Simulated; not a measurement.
**GeNH2 (quartet): one geometry, many settings at distance Ge1–N2 = 1.931 Å**

What do other methods and options give for GeNH2 (quartet) at this geometry, and how long do they take?

Computed with an electronic-structure code, Gaussian basis. Level: the settings change from run to run.

32 further runs of the same task are left out: 4 for a known fault of the program, 3 for a mislabelled method, 17 that didn't finish, 8 set aside as unsound or not needed.

## (1) What is computed

The geometry derives from a PBE0/def2-TZVP stationary point (not a proven minimum). One bond is set to the value named and the two fragments are kept rigid. No spin-orbit coupling is included. The filled d shell of Ge may be among the frozen orbitals whatever the setting's name suggests; the logs give the count.

4 atoms, charge 0, spin multiplicity 4.

Atoms are counted from 1 here; the program's logs count them from 0.

Bond lengths: Ge1–N2 1.931 Å, Ge1–H3 1.558 Å, N2–H4 1.027 Å. Angles: N2–Ge1–H3 110.8°, Ge1–N2–H4 110.3°.

Coordinates:

```xyz
4
charge 0, multiplicity 4
Ge    0.0025    0.0446    0.3220
N    -0.0742   -0.1716   -1.5955
H     0.2844   -1.3181    1.0220
H     0.5668    0.4872   -2.0539
```

## (2) MP2 on ROHF/cc-pVDZ

Contents of in.yaml:

```yaml
crystal:
  periodic: [false, false, false]
  atoms:
    - {symbol: Ge, position_ang: [0.002496, 0.044611, 0.321966]}
    - {symbol: N, position_ang: [-0.074202, -0.171566, -1.595492]}
    - {symbol: H, position_ang: [0.284433, -1.318092, 1.022012]}
    - {symbol: H, position_ang: [0.566824, 0.487213, -2.053874]}
basis:
  gaussian: {orbitals: cc-pVDZ}
magnetization: {spin_polarized: false, initial_magnetization: 3}
correlation: {method: mp2, electrons: outside_noble_gas}
```

Command:

```console
> dft run in.yaml --threads 1 --pin off --events-out ev --progress --plain --max-ram 2393MiB
```

The log of the run:

```text
Functional definition: HF
  name "HF"
  cite "Fock, Z. Phys. 61, 126 (1930) doi:10.1007/BF01340294"
  parent pbe
  exchange = exact_x
  correlation = 0
551 factors; integrals over basis functions are off by at most 1.1e-3 eV
mean field evaluation 1: about -57981.7280 eV, gradient 1.4e1 eV
mean field evaluation 2: about -57981.7305 eV, gradient 1.4e1 eV
mean field evaluation 4: about -57982.7503 eV, gradient 3.2e0 eV
mean field evaluation 8: about -57982.8258 eV, gradient 1.8e-1 eV
mean field evaluation 16: about -57980.0842 eV, gradient 6.6e0 eV
mean field -57982.82736573 eV, -2130.8296035185 hartree, gradient 1.6e-6 eV, S^2 3.750000; 2 other end points of the search recorded, 0 dependent functions left out
mean field evaluation 32: about -57983.0556 eV, gradient 2.2e-1 eV
15 core orbitals not correlated: weight in the atoms' cores, before any rotation towards them, 0.999 or more for the frozen orbitals, at most 0.001 for the correlated occupied ones
reference -57982.82736573 eV, -2130.8296035185 hartree; 7, 4 occupied and 29, 32 virtual orbitals, 551 factors
second order -5.41294879 eV of doubles, -0.11495376 eV of singles
Total energy: -57988.35526828 eV, -2131.0327501904 hartree
```

Run time: 1.4 s. Hardware: 1 thread of Arm Neoverse V1, shared host.

## (3) CASSCF(7,5)/6-31G

in.yaml, as its differences from that of step 2:

```diff
@@ -8,4 +8,5 @@
 basis:
-  gaussian: {orbitals: cc-pVDZ}
+  gaussian: {orbitals: 6-31G}
 magnetization: {spin_polarized: false, initial_magnetization: 3}
-correlation: {method: mp2, electrons: outside_noble_gas}
+correlation: {active_space: {window: {electrons: 7, orbitals: 5}, states: [{multiplicity: 4, weights: [1, 1, 0.5, 1]}], root: 2}}
+scf: {lower_state_search: light}
```

Launched as before.

The log of the run:

```text
Functional definition: HF
  name "HF"
  cite "Fock, Z. Phys. 61, 126 (1930) doi:10.1007/BF01340294"
  parent pbe
  exchange = exact_x
  correlation = 0
771 factors; integrals over basis functions are off by at most 6.4e-8 eV
mean field evaluation 1: about -57972.5725 eV, gradient 1.4e1 eV
mean field evaluation 2: about -57972.6280 eV, gradient 1.4e1 eV
mean field evaluation 4: about -57973.6275 eV, gradient 3.0e0 eV
mean field evaluation 8: about -57973.6789 eV, gradient 3.4e-1 eV
mean field evaluation 16: about -57973.6835 eV, gradient 1.5e-6 eV
mean field -57973.68354684 eV, -2130.4935743722 hartree, gradient 1.5e-6 eV, S^2 3.750000; 3 other end points of the search recorded, 0 dependent functions left out
reference -57973.68354684 eV, -2130.4935743722 hartree; 22, 19 occupied and 20, 23 virtual orbitals, 771 factors
state -57973.57843595 eV, -2130.4897116183 hartree
state -57972.12684728 eV, -2130.4363667187 hartree
state -57969.27922560 eV, -2130.3317185521 hartree
state -57968.41786819 eV, -2130.3000642510 hartree
Total energy: -57969.27922560 eV, -2130.3317185521 hartree
```

Wall time 1.8 s (1 thread of Arm Neoverse V1, shared host).

From the report: 10 determinants; active occupations (of the averaged states) 1.73, 1.55, 1.55, 1.16, 1.01.

## (4) HF/def2-SVP

Contents of in.yaml:

```yaml
crystal:
  periodic: [false, false, false]
  atoms:
    - {symbol: Ge, position_ang: [0.002496, 0.044611, 0.321966]}
    - {symbol: N, position_ang: [-0.074202, -0.171566, -1.595492]}
    - {symbol: H, position_ang: [0.284433, -1.318092, 1.022012]}
    - {symbol: H, position_ang: [0.566824, 0.487213, -2.053874]}
basis:
  gaussian: {orbitals: def2-SVP}
magnetization: {spin_polarized: true, initial_magnetization: 3}
hamiltonian: {xc: hf}
scf: {lower_state_search: light}
output: {orbitals: {seedname: orbitals}}
```

The command is unchanged.

The log of the run:

```text
Functional definition: HF
  name "HF"
  cite "Fock, Z. Phys. 61, 126 (1930) doi:10.1007/BF01340294"
  parent pbe
  exchange = exact_x
  correlation = 0
562 factors; integrals over basis functions are off by at most 1.2e-3 eV
mean field evaluation 1: about -57974.2412 eV, gradient 1.1e1 eV
mean field evaluation 2: about -57974.2429 eV, gradient 1.1e1 eV
mean field evaluation 4: about -57975.3062 eV, gradient 2.3e0 eV
mean field evaluation 8: about -57975.3826 eV, gradient 2.7e-1 eV
mean field evaluation 16: about -57974.7676 eV, gradient 2.1e0 eV
mean field evaluation 32: about -57974.7185 eV, gradient 2.6e0 eV
mean field -57975.38823839 eV, -2130.5562206314 hartree, gradient 2.3e-5 eV, S^2 3.780193; 0 other end points of the search recorded, 0 dependent functions left out
reference -57975.38823839 eV, -2130.5562206314 hartree; 22, 19 occupied and 34, 37 virtual orbitals, 562 factors
Total energy: -57975.38823839 eV, -2130.5562206314 hartree
```

Wall time 1.2 s (1 thread of Arm Neoverse V1, shared host).

From the report: ⟨S²⟩ of the determinant 3.780 (pure quartet: 3.75).

## (5) CCSD on UHF/cc-pVDZ

in.yaml, as its differences from that of step 4:

```diff
@@ -8,6 +8,5 @@
 basis:
-  gaussian: {orbitals: def2-SVP}
+  gaussian: {orbitals: cc-pVDZ}
 magnetization: {spin_polarized: true, initial_magnetization: 3}
-hamiltonian: {xc: hf}
-scf: {lower_state_search: light}
-output: {orbitals: {seedname: orbitals}}
+correlation: {method: ccsd, electrons: outside_noble_gas}
+output: {forces: true}
```

Same command.

The log of the run:

```text
Functional definition: HF
  name "HF"
  cite "Fock, Z. Phys. 61, 126 (1930) doi:10.1007/BF01340294"
  parent pbe
  exchange = exact_x
  correlation = 0
551 factors; integrals over basis functions are off by at most 1.1e-3 eV
mean field evaluation 1: about -57981.9318 eV, gradient 1.1e1 eV
mean field evaluation 2: about -57981.9346 eV, gradient 1.1e1 eV
mean field evaluation 4: about -57982.9802 eV, gradient 2.2e0 eV
mean field evaluation 8: about -57983.0556 eV, gradient 2.2e-1 eV
mean field evaluation 16: about -57982.9768 eV, gradient 2.2e0 eV
mean field evaluation 32: about -57980.8088 eV, gradient 1.8e0 eV
mean field evaluation 64: about -57973.6160 eV, gradient 8.6e0 eV
mean field evaluation 96: about -57977.5372 eV, gradient 1.0e0 eV
mean field -57983.05989257 eV, -2130.8381487222 hartree, gradient 3.3e-6 eV, S^2 3.782556; 3 other end points of the search recorded, 0 dependent functions left out
determinant -57983.05989257 eV, -2130.8381487222 hartree, with singles and doubles -57989.20988919 eV, -2131.0641569294 hartree
determinant -57981.46947116 eV, -2130.7797018136 hartree, with singles and doubles -57987.66459677 eV, -2131.0073684807 hartree
15 core orbitals not correlated: weight in the atoms' cores, before any rotation towards them, 0.998 or more for the frozen orbitals, at most 0.002 for the correlated occupied ones
reference -57983.05989257 eV, -2130.8381487222 hartree; 7, 4 occupied and 29, 32 virtual orbitals, 551 factors
second order -5.28701477 eV of doubles, -0.00000000 eV of singles
cycle   1  -6.15020686 eV  change   -2.1e-4 eV  update   1.5e-3
cycle   2  -6.15063183 eV  change   -4.2e-4 eV  update   1.2e-3
cycle   3  -6.15045176 eV  change    1.8e-4 eV  update   7.6e-4
cycle   4  -6.15075239 eV  change   -3.0e-4 eV  update   5.4e-4
cycle   5  -6.15131236 eV  change   -5.6e-4 eV  update   3.0e-4
cycle   6  -6.15124783 eV  change    6.5e-5 eV  update   1.7e-4
cycle   7  -6.15095253 eV  change    3.0e-4 eV  update   7.0e-5
cycle   8  -6.15092917 eV  change    2.3e-5 eV  update   2.5e-5
cycle   9  -6.15094836 eV  change   -1.9e-5 eV  update   1.6e-5
cycle  10  -6.15095470 eV  change   -6.3e-6 eV  update   6.2e-6
cycle  11  -6.15095450 eV  change    2.0e-7 eV  update   3.1e-6
cycle  12  -6.15095312 eV  change    1.4e-6 eV  update   1.0e-6
cycle  13  -6.15095333 eV  change   -2.1e-7 eV  update   5.1e-7
the calculation of the forces begins
Total energy: -57989.21084590 eV, -2131.0641920878 hartree
Atom 0 at     0.002496     0.044611     0.321966 Å, force     0.032156     0.103858     0.510867 eV/Å
Atom 1 at    -0.074202    -0.171566    -1.595492 Å, force    -0.360037    -0.413233    -0.341510 eV/Å
Atom 2 at     0.284433    -1.318092     1.022012 Å, force     0.004952    -0.027371     0.014252 eV/Å
Atom 3 at     0.566824     0.487213    -2.053874 Å, force     0.322929     0.336746    -0.183609 eV/Å
Dipole moment:     0.148158     0.228037    -0.029160 e Å
```

Wall time 4.9 s (1 thread of Arm Neoverse V1, shared host).

From the report: ⟨S²⟩ of the determinant 3.783 (pure quartet: 3.75); correlation -6.1510 eV; T1 0.021; largest double amplitude 0.03.

## (6) CCSDT(Q)/B on ROHF/STO-3G

in.yaml, as its differences from that of step 5:

```diff
@@ -8,5 +8,4 @@
 basis:
-  gaussian: {orbitals: cc-pVDZ}
-magnetization: {spin_polarized: true, initial_magnetization: 3}
-correlation: {method: ccsd, electrons: outside_noble_gas}
-output: {forces: true}
+  gaussian: {orbitals: STO-3G, point_charges: [{charge: -0.50, position_ang: [4.645, -0.116, -0.150]}]}
+magnetization: {spin_polarized: false, initial_magnetization: 3}
+correlation: {method: ccsdt_q_b, electrons: outside_noble_gas}
```

The command is unchanged.

The log of the run:

```text
Functional definition: HF
  name "HF"
  cite "Fock, Z. Phys. 61, 126 (1930) doi:10.1007/BF01340294"
  parent pbe
  exchange = exact_x
  correlation = 0
335 factors; integrals over basis functions are off by at most 3.4e-8 eV
mean field evaluation 1: about -57320.7536 eV, gradient 7.4e0 eV
mean field evaluation 2: about -57320.7876 eV, gradient 7.4e0 eV
mean field evaluation 4: about -57321.3219 eV, gradient 1.2e0 eV
mean field evaluation 8: about -57321.3459 eV, gradient 5.3e-2 eV
mean field evaluation 16: about -57321.3048 eV, gradient 4.1e-1 eV
mean field evaluation 32: about -57319.9575 eV, gradient 2.0e0 eV
mean field -57321.34619206 eV, -2106.5206187544 hartree, gradient 1.8e-6 eV, S^2 3.750000; 0 other end points of the search recorded, 0 dependent functions left out
15 core orbitals not correlated, not the lowest: weight in the atoms' cores, before any rotation towards them, 0.929 or more for the frozen orbitals, at most 0.056 for the correlated occupied ones
reference -57321.34619206 eV, -2106.5206187544 hartree; 7, 4 occupied and 3, 6 virtual orbitals, 335 factors
second order -1.33013635 eV of doubles, -0.03406066 eV of singles
cycle   1  -1.75324758 eV  change   -3.9e-1 eV  update   6.5e-2
cycle   2  -2.01015276 eV  change   -2.6e-1 eV  update   3.2e-2
cycle   3  -2.05790294 eV  change   -4.8e-2 eV  update   1.6e-2
cycle   4  -2.07108735 eV  change   -1.3e-2 eV  update   8.6e-3
cycle   5  -2.07137885 eV  change   -2.9e-4 eV  update   4.0e-3
cycle   6  -2.07158749 eV  change   -2.1e-4 eV  update   2.2e-3
cycle   7  -2.07126702 eV  change    3.2e-4 eV  update   1.3e-3
cycle   8  -2.07143887 eV  change   -1.7e-4 eV  update   8.3e-4
cycle   9  -2.07184653 eV  change   -4.1e-4 eV  update   5.3e-4
cycle  10  -2.07158861 eV  change    2.6e-4 eV  update   2.4e-4
cycle  11  -2.07164377 eV  change   -5.5e-5 eV  update   1.3e-4
cycle  12  -2.07163928 eV  change    4.5e-6 eV  update   6.4e-5
cycle  13  -2.07169320 eV  change   -5.4e-5 eV  update   2.9e-5
cycle  14  -2.07169440 eV  change   -1.2e-6 eV  update   1.2e-5
cycle  15  -2.07167744 eV  change    1.7e-5 eV  update   5.7e-6
cycle  16  -2.07167423 eV  change    3.2e-6 eV  update   2.1e-6
cycle  17  -2.07167462 eV  change   -3.9e-7 eV  update   1.0e-6
cycle  18  -2.07167590 eV  change   -1.3e-6 eV  update   5.3e-7
cycle  19  -2.07167621 eV  change   -3.1e-7 eV  update   2.1e-7
perturbative correction -0.00057537 eV, -0.0000211443 hartree
Total energy: -57323.41844364 eV, -2106.5967725952 hartree
```

Wall time 0.72 s (1 thread of Arm Neoverse V1, shared host).

From the report: correlation -2.0723 eV; T1 0.024; largest double amplitude 0.06.

## (7) BCCD/def2-mTZVP

in.yaml, as its differences from that of step 6:

```diff
@@ -8,4 +8,6 @@
 basis:
-  gaussian: {orbitals: STO-3G, point_charges: [{charge: -0.50, position_ang: [4.645, -0.116, -0.150]}]}
+  gaussian: {orbitals: def2-mTZVP, fitting: {mean_field: def2-universal-jkfit}}
 magnetization: {spin_polarized: false, initial_magnetization: 3}
-correlation: {method: ccsdt_q_b, electrons: outside_noble_gas}
+hamiltonian: {xc: {name: PBE0}}
+correlation: {method: bccd, electrons: outside_noble_gas}
+output: {forces: true}
```

Same command.

The log of the run:

```text
Functional definition: PBE0
  name "PBE0"
  cite "Adamo & Barone, J. Chem. Phys. 110, 6158 (1999) doi:10.1063/1.478522"
  cite "Perdew, Burke & Ernzerhof, Phys. Rev. Lett. 77, 3865 (1996) doi:10.1103/PhysRevLett.77.3865"
  parent pbe
  parameter a = 0.25
  parameter kappa = 0.804
  parameter beta = 0.06672455060314922
  exchange = (1 - a)*pbe_x(kappa = kappa, mu = beta*pi^2/3) + a*exact_x
  correlation = pbe_c(beta = beta)
379 factors; integrals over basis functions are off by at most 6.7e-1 eV
mean field evaluation 1: about -58024.7793 eV, gradient 3.6e1 eV
mean field evaluation 2: about -58024.7782 eV, gradient 3.6e1 eV
mean field evaluation 4: about -58027.0839 eV, gradient 1.2e1 eV
mean field evaluation 8: about -58027.7200 eV, gradient 9.3e-2 eV
mean field evaluation 16: about -58027.7200 eV, gradient 3.5e-5 eV
mean field -58027.71999698 eV, -2132.4793772878 hartree, gradient 9.6e-6 eV, S^2 3.750000; 2 other end points of the search recorded, 0 dependent functions left out
mean field evaluation 32: about -57984.1853 eV, gradient 2.8e-2 eV
15 core orbitals not correlated: weight in the atoms' cores, before any rotation towards them, 0.998 or more for the frozen orbitals, at most 0.002 for the correlated occupied ones
reference -57983.38582677 eV, -2130.8501265831 hartree; 7, 4 occupied and 39, 42 virtual orbitals, 379 factors
second order -5.78618034 eV of doubles, -0.37868492 eV of singles
cycle   1  -6.40052733 eV  change   -2.4e-1 eV  update   7.0e-2
cycle   2  -6.57602076 eV  change   -1.8e-1 eV  update   2.6e-2
cycle   3  -6.64722277 eV  change   -7.1e-2 eV  update   1.2e-2
cycle   4  -6.65146354 eV  change   -4.2e-3 eV  update   4.2e-3
cycle   5  -6.65251756 eV  change   -1.1e-3 eV  update   2.1e-3
cycle   6  -6.65255407 eV  change   -3.7e-5 eV  update   9.0e-4
cycle   7  -6.65263927 eV  change   -8.5e-5 eV  update   5.1e-4
cycle   8  -6.65275036 eV  change   -1.1e-4 eV  update   3.5e-4
cycle   9  -6.65277178 eV  change   -2.1e-5 eV  update   2.6e-4
cycle  10  -6.65267469 eV  change    9.7e-5 eV  update   1.8e-4
cycle  11  -6.65270793 eV  change   -3.3e-5 eV  update   9.7e-5
cycle  12  -6.65270519 eV  change    2.7e-6 eV  update   4.3e-5
cycle  13  -6.65271353 eV  change   -8.3e-6 eV  update   1.9e-5
cycle  14  -6.65270801 eV  change    5.5e-6 eV  update   7.8e-6
cycle  15  -6.65270463 eV  change    3.4e-6 eV  update   4.5e-6
cycle  16  -6.65270470 eV  change   -7.3e-8 eV  update   2.0e-6
cycle  17  -6.65270428 eV  change    4.2e-7 eV  update   1.2e-6
cycle  18  -6.65270446 eV  change   -1.9e-7 eV  update   6.6e-7
the calculation of the forces begins
Total energy: -57990.03853123 eV, -2131.0946089628 hartree
Atom 0 at     0.002496     0.044611     0.321966 Å, force    -0.043228     0.137835     0.217364 eV/Å
Atom 1 at    -0.074202    -0.171566    -1.595492 Å, force    -0.115273    -0.119764    -0.135964 eV/Å
Atom 2 at     0.284433    -1.318092     1.022012 Å, force     0.031233    -0.140581     0.084862 eV/Å
Atom 3 at     0.566824     0.487213    -2.053874 Å, force     0.127268     0.122511    -0.166262 eV/Å
Dipole moment:     0.179696     0.252211     0.037735 e Å
```

Wall time 10 s (1 thread of Arm Neoverse V1, shared host).

From the report: correlation -6.6527 eV; largest double amplitude 0.03.

## (8) CCSD on ROHF/cc-pVDZ

in.yaml, as its differences from that of step 7:

```diff
@@ -8,6 +8,5 @@
 basis:
-  gaussian: {orbitals: def2-mTZVP, fitting: {mean_field: def2-universal-jkfit}}
+  gaussian: {orbitals: cc-pVDZ}
 magnetization: {spin_polarized: false, initial_magnetization: 3}
-hamiltonian: {xc: {name: PBE0}}
-correlation: {method: bccd, electrons: outside_noble_gas}
+correlation: {method: ccsd, electrons: valence}
 output: {forces: true}
```

Same command.

The log of the run:

```text
Functional definition: HF
  name "HF"
  cite "Fock, Z. Phys. 61, 126 (1930) doi:10.1007/BF01340294"
  parent pbe
  exchange = exact_x
  correlation = 0
551 factors; integrals over basis functions are off by at most 1.1e-3 eV
mean field evaluation 1: about -57981.7280 eV, gradient 1.4e1 eV
mean field evaluation 2: about -57981.7305 eV, gradient 1.4e1 eV
mean field evaluation 4: about -57982.7503 eV, gradient 3.2e0 eV
mean field evaluation 8: about -57982.8258 eV, gradient 1.8e-1 eV
mean field evaluation 16: about -57982.5385 eV, gradient 6.7e0 eV
mean field evaluation 32: about -57980.4631 eV, gradient 8.0e0 eV
mean field evaluation 64: about -57981.2825 eV, gradient 1.5e-4 eV
mean field evaluation 96: about -57976.4006 eV, gradient 1.8e1 eV
mean field -57982.82736573 eV, -2130.8296035185 hartree, gradient 1.6e-6 eV, S^2 3.750000; 3 other end points of the search recorded, 0 dependent functions left out
determinant -57982.82736573 eV, -2130.8296035185 hartree, with singles and doubles -57989.67565571 eV, -2131.0812735336 hartree
determinant -57981.28252030 eV, -2130.7728314960 hartree, with singles and doubles -57988.12063543 eV, -2131.0241275923 hartree
10 core orbitals not correlated: weight in the atoms' cores, before any rotation towards them, 1.000 or more for the frozen orbitals, at most 0.000 for the correlated occupied ones
reference -57982.82736573 eV, -2130.8296035185 hartree; 12, 9 occupied and 29, 32 virtual orbitals, 551 factors
second order -5.89195828 eV of doubles, -0.12411754 eV of singles
cycle   1  -6.84863096 eV  change   -3.4e-4 eV  update   3.2e-3
cycle   2  -6.85044960 eV  change   -1.8e-3 eV  update   2.6e-3
cycle   3  -6.84980682 eV  change    6.4e-4 eV  update   1.7e-3
cycle   4  -6.85057270 eV  change   -7.7e-4 eV  update   1.1e-3
cycle   5  -6.85228195 eV  change   -1.7e-3 eV  update   6.1e-4
cycle   6  -6.85243228 eV  change   -1.5e-4 eV  update   3.8e-4
cycle   7  -6.85174866 eV  change    6.8e-4 eV  update   1.9e-4
cycle   8  -6.85173205 eV  change    1.7e-5 eV  update   5.7e-5
cycle   9  -6.85174640 eV  change   -1.4e-5 eV  update   2.4e-5
cycle  10  -6.85175038 eV  change   -4.0e-6 eV  update   8.1e-6
cycle  11  -6.85174656 eV  change    3.8e-6 eV  update   4.5e-6
cycle  12  -6.85174344 eV  change    3.1e-6 eV  update   2.2e-6
cycle  13  -6.85174389 eV  change   -4.5e-7 eV  update   1.1e-6
the calculation of the forces begins
Total energy: -57989.67910961 eV, -2131.0814004620 hartree
Atom 0 at     0.002496     0.044611     0.321966 Å, force     0.050634     0.003461     0.437474 eV/Å
Atom 1 at    -0.074202    -0.171566    -1.595492 Å, force    -0.362708    -0.402197    -0.243820 eV/Å
Atom 2 at     0.284433    -1.318092     1.022012 Å, force    -0.012345     0.060359    -0.023555 eV/Å
Atom 3 at     0.566824     0.487213    -2.053874 Å, force     0.324418     0.338377    -0.170099 eV/Å
Dipole moment:     0.149357     0.225591    -0.027191 e Å
```

Run time: 10 s. Hardware: 1 thread of Arm Neoverse V1, shared host.

From the report: correlation -6.8517 eV; T1 0.024; largest double amplitude 0.03.

(Part 1 of 2 ends here.)
